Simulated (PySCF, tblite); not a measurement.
# C8H20O4Si: NMR shifts, part 1 of 2

Wanted: NMR shifts for C8H20O4Si (`CCO[Si](OCC)(OCC)OCC`).

Computed with tblite 0.8.0 and PySCF 2.14.0 and routines of our own; the level stands in each step. Atoms count from 0.

**Experimental background.**

T. M. Alam, M. Henry, Phys. Chem. Chem. Phys. (a906445a), supplement reports: 29Si shift of Si3 in neat against TMS (internal) (neat liquid) -82.22 ppm.

How close the calculation comes is told below.

## 1. The system as given

33 atoms, charge 0, multiplicity 1; geometry from: force field, distance geometry or constructed start.

## 2. Relaxing the molecule with GFN2-xTB

The job: settings as JSON, then the geometry in Å.

```
{"job": {"kind": "relax", "xc": "GFN2-xTB", "basis": "xTB"}, "charge": 0, "multiplicity": 1}
C     -0.986700     0.682600     3.763000
C     -0.427700    -0.121700     2.604400
O     -0.577500     0.631700     1.419700
Si    -0.000800     0.004400    -0.006200
O     -0.447800     0.972200    -1.264400
C     -1.828100     1.287900    -1.425500
C     -1.977000     2.145200    -2.671800
O     -0.622700    -1.517500    -0.225600
C     -0.140900    -2.293600    -1.320300
C     -0.901300    -3.609900    -1.336900
O      1.653600    -0.088400     0.074200
C      2.390300     1.125400     0.131500
C      3.863800     0.781800     0.247400
H     -2.047500     0.908800     3.591700
H     -0.895800     0.145000     4.708100
H     -0.473600     1.644600     3.861000
H     -0.966800    -1.073100     2.539200
H      0.635300    -0.331900     2.802700
H     -2.192300     1.851800    -0.552300
H     -2.418500     0.375700    -1.537100
H     -3.026600     2.417400    -2.828600
H     -1.385500     3.061700    -2.581900
H     -1.606400     1.612800    -3.543900
H     -0.316700    -1.772400    -2.270900
H      0.929100    -2.491000    -1.204400
H     -1.980600    -3.436100    -1.441500
H     -0.559500    -4.238300    -2.165400
H     -0.753800    -4.149400    -0.396300
H      2.097900     1.722000     1.003500
H      2.231400     1.719100    -0.774800
H      4.481700     1.687600     0.285800
H      4.054100     0.184000     1.140100
H      4.186600     0.180500    -0.617100
```

On the command line:

```bash
> OMP_NUM_THREADS=2 python large_run.py task.json out
```

This one command runs all jobs of the session in turn.

Standard output:

```text
step      E/eV     max force
  0   -1238.08390    1.263
  1   -1238.18703    0.721
  2   -1238.23933    0.447
  3   -1238.25248    0.319
  4   -1238.26445    0.196
  5   -1238.27040    0.196
  6   -1238.28157    0.219
  7   -1238.28960    0.195
  8   -1238.29754    0.152
  9   -1238.30459    0.148
 10   -1238.31095    0.164
 11   -1238.31525    0.118
 12   -1238.31802    0.080
 13   -1238.32042    0.114
 14   -1238.32311    0.128
 15   -1238.32578    0.121
 16   -1238.32854    0.110
 17   -1238.33195    0.115
 18   -1238.33628    0.131
 19   -1238.34073    0.119
 20   -1238.34390    0.071
 21   -1238.34561    0.064
 22   -1238.34678    0.051
 23   -1238.34773    0.048
 24   -1238.34820    0.029
 25   -1238.34835    0.018
```

Step by step:

| step | energy from step 0 (eV) | largest force (eV/Å) |
| --- | --- | --- |
| 0 | 0.0000 | 1.2628 |
| 1 | -0.1031 | 0.7212 |
| 2 | -0.1554 | 0.4472 |
| 3 | -0.1686 | 0.3191 |
| 4 | -0.1805 | 0.1962 |
| 5 | -0.1865 | 0.1951 |
| 6 | -0.1977 | 0.2183 |
| 7 | -0.2057 | 0.1945 |
| 8 | -0.2136 | 0.1517 |
| 9 | -0.2207 | 0.1473 |
| 10 | -0.2270 | 0.1636 |
| 11 | -0.2314 | 0.1176 |
| 12 | -0.2341 | 0.0800 |
| 13 | -0.2365 | 0.1140 |
| 15 | -0.2419 | 0.1206 |
| 16 | -0.2446 | 0.1097 |
| 17 | -0.2480 | 0.1156 |
| 18 | -0.2524 | 0.1312 |
| 19 | -0.2568 | 0.1192 |
| 21 | -0.2617 | 0.0638 |
| 22 | -0.2629 | 0.0506 |
| 23 | -0.2638 | 0.0474 |
| 24 | -0.2643 | 0.0290 |
| 25 | -0.2644 | 0.0184 |

Distances of close pairs at the start and the end, largest changes first:

```
   bond  before (Å)  after (Å)  change (Å)
 O2–Si3       1.661      1.623      -0.038
Si3–O10       1.659      1.623      -0.036
 Si3–O7       1.659      1.623      -0.035
 Si3–O4       1.649      1.623      -0.026
C12–H32       1.101      1.087      -0.015
  O7–C8       1.426      1.411      -0.015
  O4–C5       1.425      1.411      -0.014
 C0–H13       1.098      1.086      -0.012
```

The next job starts from the end point, and lists it.

## 3. Relaxing the molecule at PBE0-D3(BJ)/def2-SVP

The job: settings as JSON, then the geometry in Å.

```
{"job": {"xc": "PBE0", "basis": "def2-SVP", "d3": "d3bj", "grid": 1, "kind": "geom"}, "charge": 0, "multiplicity": 1}
C     -1.017669     0.709015     3.773327
C     -0.454986    -0.182118     2.675835
O     -0.644988     0.439498     1.423404
Si    -0.000141     0.000897    -0.000448
O     -0.551777     1.050074    -1.109732
C     -1.898204     1.344880    -1.412044
C     -1.960689     2.171532    -2.687913
O     -0.424644    -1.545778    -0.251155
C     -0.090243    -2.355992    -1.356836
C     -0.915102    -3.633841    -1.314874
O      1.621048     0.058382    -0.063913
C      2.442289     1.195033     0.092985
C      3.892615     0.756348     0.232131
H     -2.066750     0.915195     3.580112
H     -0.921402     0.215703     4.737131
H     -0.480008     1.653378     3.801173
H     -0.960780    -1.153343     2.667219
H      0.614075    -0.358090     2.838942
H     -2.335055     1.893626    -0.571104
H     -2.459116     0.411835    -1.536526
H     -2.990636     2.444234    -2.902936
H     -1.367882     3.074775    -2.573401
H     -1.562286     1.600593    -3.522723
H     -0.286461    -1.808865    -2.285832
H      0.980395    -2.583065    -1.316600
H     -1.973005    -3.398166    -1.398935
H     -0.628372    -4.285564    -2.136130
H     -0.750753    -4.150949    -0.373549
H      2.127998     1.754561     0.981108
H      2.314807     1.844525    -0.779443
H      4.537980     1.628110     0.304295
H      4.014798     0.147948     1.124663
H      4.184782     0.164722    -0.631083
```

Standard output:

```text
step   0  E = -906.09318351  max force = 0.016334
step   1  E = -906.09728890  max force = 0.002963
step   2  E = -906.09742924  max force = 0.001038
step   3  E = -906.09746356  max force = 0.000582
step   4  E = -906.09747306  max force = 0.000668
step   5  E = -906.09749820  max force = 0.000875
step   6  E = -906.09751801  max force = 0.000773
step   7  E = -906.09756317  max force = 0.000673
step   8  E = -906.09762046  max force = 0.000710
step   9  E = -906.09773802  max force = 0.000791
step  10  E = -906.09774282  max force = 0.001289
step  11  E = -906.09777985  max force = 0.000871
step  12  E = -906.09789816  max force = 0.000677
step  13  E = -906.09789121  max force = 0.000356
optimisation converged
```

Wall time 4.7 min (2 threads of Arm Neoverse V1, shared host); peak memory 1.7 GiB.

The steps of the relaxation:

| step | energy from step 0 (eV) | largest force component (eV/Å) |
| --- | --- | --- |
| 0 | 0.0000 | 0.8399 |
| 1 | -0.1117 | 0.1524 |
| 2 | -0.1155 | 0.0534 |
| 3 | -0.1165 | 0.0299 |
| 4 | -0.1167 | 0.0343 |
| 5 | -0.1174 | 0.0450 |
| 6 | -0.1179 | 0.0397 |
| 7 | -0.1192 | 0.0346 |
| 8 | -0.1207 | 0.0365 |
| 9 | -0.1239 | 0.0407 |
| 10 | -0.1241 | 0.0663 |
| 11 | -0.1251 | 0.0448 |
| 12 | -0.1283 | 0.0348 |
| 13 | -0.1281 | 0.0183 |

Close pairs (by a distance rule), those that changed most:

```csv
bond,before (Å),after (Å),change (Å)
Si3–O4,1.623,1.643,+0.020
Si3–O7,1.623,1.643,+0.020
O2–Si3,1.623,1.643,+0.019
Si3–O10,1.623,1.642,+0.018
C12–H32,1.087,1.100,+0.014
C6–H21,1.086,1.100,+0.014
C0–H13,1.086,1.100,+0.014
C9–H27,1.087,1.100,+0.014
```

The final coordinates are the input of the step that follows.

| at the end point | value |
| --- | --- |
| point group (found at 0.08 Å tolerance) | C1 |
| rotational constants (GHz, main isotopes) | 0.516, 0.500, 0.429 |
| dipole moment (D) | 0.11 |

## 4. NMR shifts: GIAO PBE0/pcSseg-2

The job: settings as JSON, then the geometry in Å.

```
{"job": {"kind": "nmr", "xc": "PBE0", "basis": "pcSseg-2", "pop": true}, "charge": 0, "multiplicity": 1}
C     -1.910060     0.452657     3.518309
C     -0.885639    -0.136949     2.578597
O     -0.774564     0.678008     1.432052
Si    -0.038767     0.241839     0.029393
O     -0.430728     1.385843    -1.082986
C     -1.715300     1.943858    -1.259362
C     -1.611974     3.186342    -2.111014
O     -0.557173    -1.279525    -0.310917
C     -0.002616    -2.133172    -1.287601
C     -0.504432    -3.540295    -1.067538
O      1.600873     0.179999     0.078780
C      2.482102     1.278307    -0.004897
C      3.730370     0.876534    -0.755311
H     -2.894842     0.505950     3.030327
H     -2.004613    -0.163505     4.425404
H     -1.620767     1.471228     3.817454
H     -1.174340    -1.162005     2.285149
H      0.097043    -0.207350     3.080900
H     -2.159245     2.182892    -0.276777
H     -2.378554     1.203276    -1.743570
H     -2.605749     3.632775    -2.267509
H     -0.967820     3.934620    -1.625176
H     -1.178141     2.948178    -3.093671
H     -0.287156    -1.779604    -2.296109
H      1.100188    -2.102096    -1.232259
H     -1.602375    -3.574132    -1.130252
H     -0.090472    -4.223813    -1.824378
H     -0.207263    -3.902605    -0.071937
H      2.741073     1.610936     1.016604
H      1.988438     2.126101    -0.511758
H      4.438257     1.717722    -0.809818
H      4.229415     0.033123    -0.254879
H      3.479718     0.567293    -1.781295
```

Level: GIAO PBE0/pcSseg-2 NMR shielding, non-relativistic, gas phase.

Standard output:

```text
start: PBE on a coarse grid of 25884 points
cycle   1  E = -906.3639805070  dE =  1.254e+00  |g| = 1.545e+00  |ddm| = 3.787e+00
cycle   2  E = -904.9852043795  dE =  1.379e+00  |g| = 3.020e+00  |ddm| = 4.321e+00
cycle   3  E = -906.7961804935  dE = -1.811e+00  |g| = 3.225e-01  |ddm| = 3.733e+00
cycle   4  E = -906.8137323910  dE = -1.755e-02  |g| = 1.534e-01  |ddm| = 3.016e-01
cycle   5  E = -906.8191567735  dE = -5.424e-03  |g| = 2.608e-02  |ddm| = 1.009e-01
cycle   6  E = -906.8192900775  dE = -1.333e-04  |g| = 6.168e-03  |ddm| = 2.011e-02
final grid: 231521 points
cycle   7  E = -906.8956293508  dE = -1.041e-02  |g| = 6.621e-02  |ddm| = 3.394e-01
cycle   8  E = -906.8949451343  dE =  6.842e-04  |g| = 9.130e-02  |ddm| = 7.533e-02
cycle   9  E = -906.8964373091  dE = -1.492e-03  |g| = 6.211e-03  |ddm| = 4.548e-02
cycle  10  E = -906.8964413062  dE = -3.997e-06  |g| = 2.898e-03  |ddm| = 5.961e-03
cycle  11  E = -906.8964420829  dE = -7.767e-07  |g| = 6.178e-04  |ddm| = 2.423e-03
cycle  12  E = -906.8964440073  dE = -1.924e-06  |g| = 1.530e-04  |ddm| = 4.713e-04
cycle  13  E = -906.8964434460  dE =  5.613e-07  |g| = 7.808e-05  |ddm| = 1.744e-04
converged SCF energy = -906.8964434460

GIAO shielding tensors (ppm)
atom      isotropic    diamagn.    paramagn.     s11        s22        s33       span
  0 C      164.338     236.763     -72.425    147.087    161.937    183.991     36.904
  1 C      121.676     244.784    -123.108     93.090    105.936    166.002     72.911
  2 O      271.509     399.816    -128.307    222.791    264.068    327.669    104.878
  3 Si     428.921     884.957    -456.036    424.234    425.883    436.647     12.413
  4 O      274.735     400.640    -125.905    230.369    264.193    329.643     99.273
  5 C      121.584     244.053    -122.469     92.811    105.936    166.004     73.193
  6 C      164.385     236.555     -72.170    147.153    162.042    183.962     36.809
  7 O      273.142     400.853    -127.711    228.565    262.993    327.868     99.303
  8 C      121.651     244.220    -122.569     93.039    106.074    165.840     72.801
  9 C      164.337     237.819     -73.482    147.049    161.994    183.967     36.918
 10 O      273.853     403.497    -129.644    230.185    269.272    322.101     91.916
 11 C      121.529     241.941    -120.412     91.749    106.320    166.519     74.770
 12 C      163.973     238.214     -74.241    146.439    161.597    183.882     37.443
 13 H       30.036      29.634       0.403     26.275     28.949     34.886      8.611
 14 H       30.300      26.614       3.685     26.277     27.242     37.380     11.104
 15 H       29.990      28.920       1.071     26.271     28.437     35.264      8.993
 16 H       27.295      34.703      -7.409     21.037     29.596     31.250     10.213
 17 H       27.514      33.386      -5.872     21.906     28.200     32.438     10.532
 18 H       27.290      33.898      -6.608     21.017     29.594     31.260     10.243
 19 H       27.515      33.315      -5.800     21.901     28.215     32.429     10.528
 20 H       30.292      26.196       4.096     26.260     27.230     37.385     11.125
 21 H       30.031      29.283       0.748     26.296     28.912     34.885      8.588
 22 H       29.986      29.100       0.886     26.273     28.462     35.223      8.950
 23 H       27.523      33.345      -5.822     21.955     28.237     32.376     10.421
 24 H       27.301      34.635      -7.334     21.067     29.679     31.159     10.092
 25 H       29.980      29.599       0.381     26.256     28.439     35.247      8.991
 26 H       30.294      27.106       3.189     26.263     27.253     37.367     11.104
 27 H       30.029      30.215      -0.186     26.265     28.915     34.909      8.643
 28 H       27.535      31.923      -4.388     21.911     27.875     32.818     10.907
 29 H       27.200      33.970      -6.770     21.217     29.362     31.022      9.805
 30 H       30.308      26.671       3.637     26.320     27.172     37.433     11.112
 31 H       29.971      29.465       0.506     26.378     28.240     35.295      8.917
 32 H       30.070      30.525      -0.454     26.306     29.371     34.534      8.228
```

Run time: 84 s. Hardware: 2 threads of Arm Neoverse V1, shared host; peak memory 2 GiB.

Shifts follow as δ = σ(reference) − σ, with reference shieldings (ppm) from runs at the same level and on the same kind of geometry: 1H TMS 31.25, 13C TMS 184.1, 29Si TMS 341.3, 17O H2O 328.2. The references are single molecules in the gas phase, so shifts against H2O, NH3, PH3, H3PO4 or CFCl3 are not on the usual liquid scales and can be off by tens of ppm. Atoms listed in one row are averaged.

```csv
atoms,environment,σ (ppm),δ (ppm),measured
"C1, C5, C8, C11",sp3 CH2 bonded to O,121.6,62.5,–
"C0, C6, C9, C12",methyl carbon,164.3,19.9,–
"H16, H17, H18, H19, H23 and 3 more",hydrogen on an sp3 CH2 bonded to O,27.40,3.85,–
"H13, H14, H15, H20, H21 and 7 more",hydrogen on a methyl carbon,30.11,1.14,–
"O2, O4, O7, O10","oxygen bonded to C, Si",273.3,54.8,–
Si3,silicon bonded to 4 O,428.9,-87.6,-82.2
```

Measured values: liquid, neat; T. M. Alam, M. Henry, Phys. Chem. Chem. Phys. (a906445a), supplement, against TMS (internal).

Charges from the same density, by scheme (e):

| atoms | Mulliken | IAO | Hirshfeld | ESP fit |
| --- | --- | --- | --- | --- |
| C0, C6, C9, C12 | -0.07 | -0.43 | -0.13 | -0.51 |
| C1, C5, C8, C11 | 0.19 | -0.03 | 0.00 | 0.27 |
| O2, O4, O7, O10 | -0.57 | -0.66 | -0.23 | -0.27 |
| Si3 | 1.23 | 1.73 | 0.57 | 0.27 |

Mayer bond orders: C0–C1 0.97, C1–O2 0.89, O2–Si3 1.04, Si3–O4 1.04, O4–C5 0.89, C5–C6 0.97, Si3–O7 1.04, O7–C8 0.89, C8–C9 0.97, Si3–O10 1.03, O10–C11 0.90, C11–C12 0.97.

## 5. NMR shifts: GIAO KT3/pcSseg-2

Settings changed since step 4:

```diff
@@ -1,2 +1,2 @@
-{"job": {"kind": "nmr", "xc": "PBE0", "basis": "pcSseg-2", "pop": true}, "charge": 0, "multiplicity": 1}
+{"job": {"kind": "nmr", "xc": "KT3", "basis": "pcSseg-2", "pop": false}, "charge": 0, "multiplicity": 1}
 C     -1.910060     0.452657     3.518309
```

Method: GIAO KT3/pcSseg-2 NMR shielding, non-relativistic, gas phase.

Standard output:

```text
start: PBE on a coarse grid of 25884 points
cycle   1  E = -906.3640390477  dE =  1.254e+00  |g| = 1.545e+00  |ddm| = 3.787e+00
cycle   2  E = -904.9852785403  dE =  1.379e+00  |g| = 3.020e+00  |ddm| = 4.322e+00
cycle   3  E = -906.7962551606  dE = -1.811e+00  |g| = 3.226e-01  |ddm| = 3.733e+00
cycle   4  E = -906.8138098717  dE = -1.755e-02  |g| = 1.534e-01  |ddm| = 3.017e-01
cycle   5  E = -906.8192366668  dE = -5.427e-03  |g| = 2.608e-02  |ddm| = 1.009e-01
cycle   6  E = -906.8193695925  dE = -1.329e-04  |g| = 6.170e-03  |ddm| = 2.011e-02
final grid: 231521 points
cycle   7  E = -919.0850271324  dE = -4.103e-02  |g| = 2.630e-01  |ddm| = 1.507e+00
cycle   8  E = -919.0631900407  dE =  2.184e-02  |g| = 4.194e-01  |ddm| = 4.018e-01
cycle   9  E = -919.0938685851  dE = -3.068e-02  |g| = 5.997e-02  |ddm| = 3.036e-01
cycle  10  E = -919.0943970487  dE = -5.285e-04  |g| = 3.741e-03  |ddm| = 3.690e-02
cycle  11  E = -919.0943987148  dE = -1.666e-06  |g| = 2.383e-03  |ddm| = 4.047e-03
cycle  12  E = -919.0944010403  dE = -2.325e-06  |g| = 7.027e-04  |ddm| = 1.802e-03
cycle  13  E = -919.0944009575  dE =  8.284e-08  |g| = 2.383e-04  |ddm| = 5.948e-04
cycle  14  E = -919.0944030076  dE = -2.050e-06  |g| = 4.778e-05  |ddm| = 1.983e-04
converged SCF energy = -919.0944030076

GIAO shielding tensors (ppm)
atom      isotropic    diamagn.    paramagn.     s11        s22        s33       span
  0 C      161.129     237.774     -76.645    144.368    157.755    181.264     36.897
  1 C      117.575     244.669    -127.095     88.770    102.849    161.106     72.336
  2 O      260.704     400.215    -139.511    216.252    251.641    314.217     97.965
  3 Si     446.762     887.340    -440.578    441.558    443.417    455.310     13.752
  4 O      264.021     401.202    -137.182    223.814    252.058    316.190     92.377
  5 C      117.489     243.813    -126.324     88.510    102.852    161.107     72.597
  6 C      161.188     237.550     -76.361    144.438    157.881    181.246     36.808
  7 O      262.448     401.522    -139.074    222.256    250.625    314.464     92.207
  8 C      117.549     244.105    -126.556     88.728    102.983    160.935     72.207
  9 C      161.140     238.795     -77.655    144.347    157.827    181.246     36.899
 10 O      263.241     404.344    -141.102    223.992    256.411    309.321     85.330
 11 C      117.405     241.785    -124.380     87.349    103.228    161.638     74.290
 12 C      160.795     239.257     -78.461    143.793    157.470    181.123     37.330
 13 H       30.162      30.182      -0.020     26.642     29.108     34.737      8.095
 14 H       30.343      25.875       4.468     26.545     27.462     37.022     10.477
 15 H       30.122      29.103       1.019     26.638     28.617     35.109      8.472
 16 H       27.289      35.271      -7.982     21.165     29.384     31.317     10.152
 17 H       27.489      33.589      -6.100     21.985     28.104     32.377     10.393
 18 H       27.286      34.280      -6.993     21.145     29.391     31.324     10.179
 19 H       27.490      33.559      -6.069     21.979     28.120     32.372     10.393
 20 H       30.336      25.339       4.998     26.529     27.453     37.028     10.499
 21 H       30.156      29.761       0.395     26.662     29.072     34.734      8.072
 22 H       30.118      29.445       0.672     26.640     28.641     35.072      8.433
 23 H       27.499      33.510      -6.011     22.031     28.141     32.324     10.293
 24 H       27.297      35.134      -7.837     21.201     29.470     31.221     10.020
 25 H       30.113      29.885       0.228     26.623     28.620     35.095      8.471
 26 H       30.339      26.400       3.939     26.533     27.474     37.010     10.477
 27 H       30.156      30.823      -0.667     26.634     29.076     34.760      8.126
 28 H       27.516      31.801      -4.285     21.978     27.850     32.719     10.741
 29 H       27.189      34.392      -7.203     21.338     29.114     31.116      9.778
 30 H       30.349      25.822       4.527     26.578     27.393     37.077     10.499
 31 H       30.101      29.754       0.347     26.740     28.425     35.138      8.398
 32 H       30.198      31.365      -1.166     26.679     29.519     34.397      7.718
```

Run time: 43 s. Hardware: 2 threads of Arm Neoverse V1, shared host; peak memory 1.3 GiB.

(Continued in part 2 of 2.)
